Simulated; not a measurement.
Program: an electronic-structure code.

The input (input.yaml):

```yaml
accuracy: low
crystal:
  lattice:
    - [6.075724, 0.0, 0.0]
    - [-0.178049, 6.863033, 0.0]
    - [-2.614065, -0.431729, 9.344561]
  atoms:
    - { symbol: Cs, position: [0.93575573, 0.2749976, 0.82168281] }
    - { symbol: Cs, position: [0.17852877, 0.74819374, 0.14143059] }
    - { symbol: H, position: [0.61849342, -0.08075493, 0.21686829] }
    - { symbol: H, position: [0.52639324, 0.30646023, 0.9127192] }
    - { symbol: H, position: [0.58052104, 0.57234352, 0.44475977] }
    - { symbol: H, position: [0.41265695, -0.05837302, 0.59831262] }
    - { symbol: H, position: [0.08056561, 0.35515274, 0.29299639] }
    - { symbol: H, position: [0.74056134, 0.81120679, 0.85770272] }
    - { symbol: Se, position: [0.20782378, 0.31387704, 0.53377057] }
    - { symbol: Se, position: [0.75078285, 0.82435148, 0.54521052] }
    - { symbol: Se, position: [0.56174159, 0.26449365, 0.13245686] }
    - { symbol: Se, position: [0.39642618, 0.66840749, 0.81235506] }
    - { symbol: O, position: [-0.01272435, 0.36809855, 0.35943337] }
    - { symbol: O, position: [0.86069526, 0.66178518, 0.65288328] }
    - { symbol: O, position: [0.43365317, 0.43708991, 0.5432581] }
    - { symbol: O, position: [0.64300828, 0.66061243, 0.38558962] }
    - { symbol: O, position: [0.63867253, 0.20180482, -0.01850769] }
    - { symbol: O, position: [0.35754859, 0.4511968, 0.88641971] }
    - { symbol: O, position: [0.28986045, 0.24812098, 0.10554931] }
    - { symbol: O, position: [0.70173832, 0.71500543, 0.92172879] }
    - { symbol: O, position: [0.24385459, 0.07890753, 0.49966685] }
    - { symbol: O, position: [0.54510225, 0.88895861, 0.67542344] }
    - { symbol: O, position: [0.67887871, 0.04161357, 0.26461267] }
    - { symbol: O, position: [0.27083055, 0.84267171, 0.89574203] }
basis:
  ecutwfc: 420.0
kpoints:
  mp_grid: { grid: [2, 1, 1] }
hamiltonian:
  xc: pbe
scf:
  occupations: { method: fermi_dirac, width: 0.05 }
  lower_state_search: "off"
  max_iter: 2
md:
  timestep: 0.75
  n_steps: 25
  ensemble: nvt_langevin
  temperature: 2400.0
  initial_velocities: maxwell_boltzmann
  seed: 746445
  friction: 0.01
```

Launched with:

```bash
$ dft run input.yaml --threads 1 --pin off --max-ram 3072MiB --backend cpu --events-out ev --progress --plain --runs-dir out
```

Problem. Does this input run?

Solution. No converged result was reached.

```
[...]
Error: did not converge after 2 iterations: dr2 = 3.99e-2 (threshold 2.40e-8), under the density mixer `msr1`, which `scf.mixing.algorithm: auto` chose by the deck's other keys (type `scf.mixing.algorithm: msr1` to keep it); raise `scf.max_iter`, which need not help a stalled SCF, or adjust the mixing (`scf.mixing`) or, under a smearing, its width (`scf.occupations.width`, in either direction: another width is another result); this run sums exchange and correlation on more points than the dense …
```

Timing: the run behind this (24 atoms in its input, 2 SCF iterations) lasted 2.5 s of wall time on one thread of Arm Neoverse V2, with a peak memory of 0.58 GiB. The host was shared, and the program was a development build.
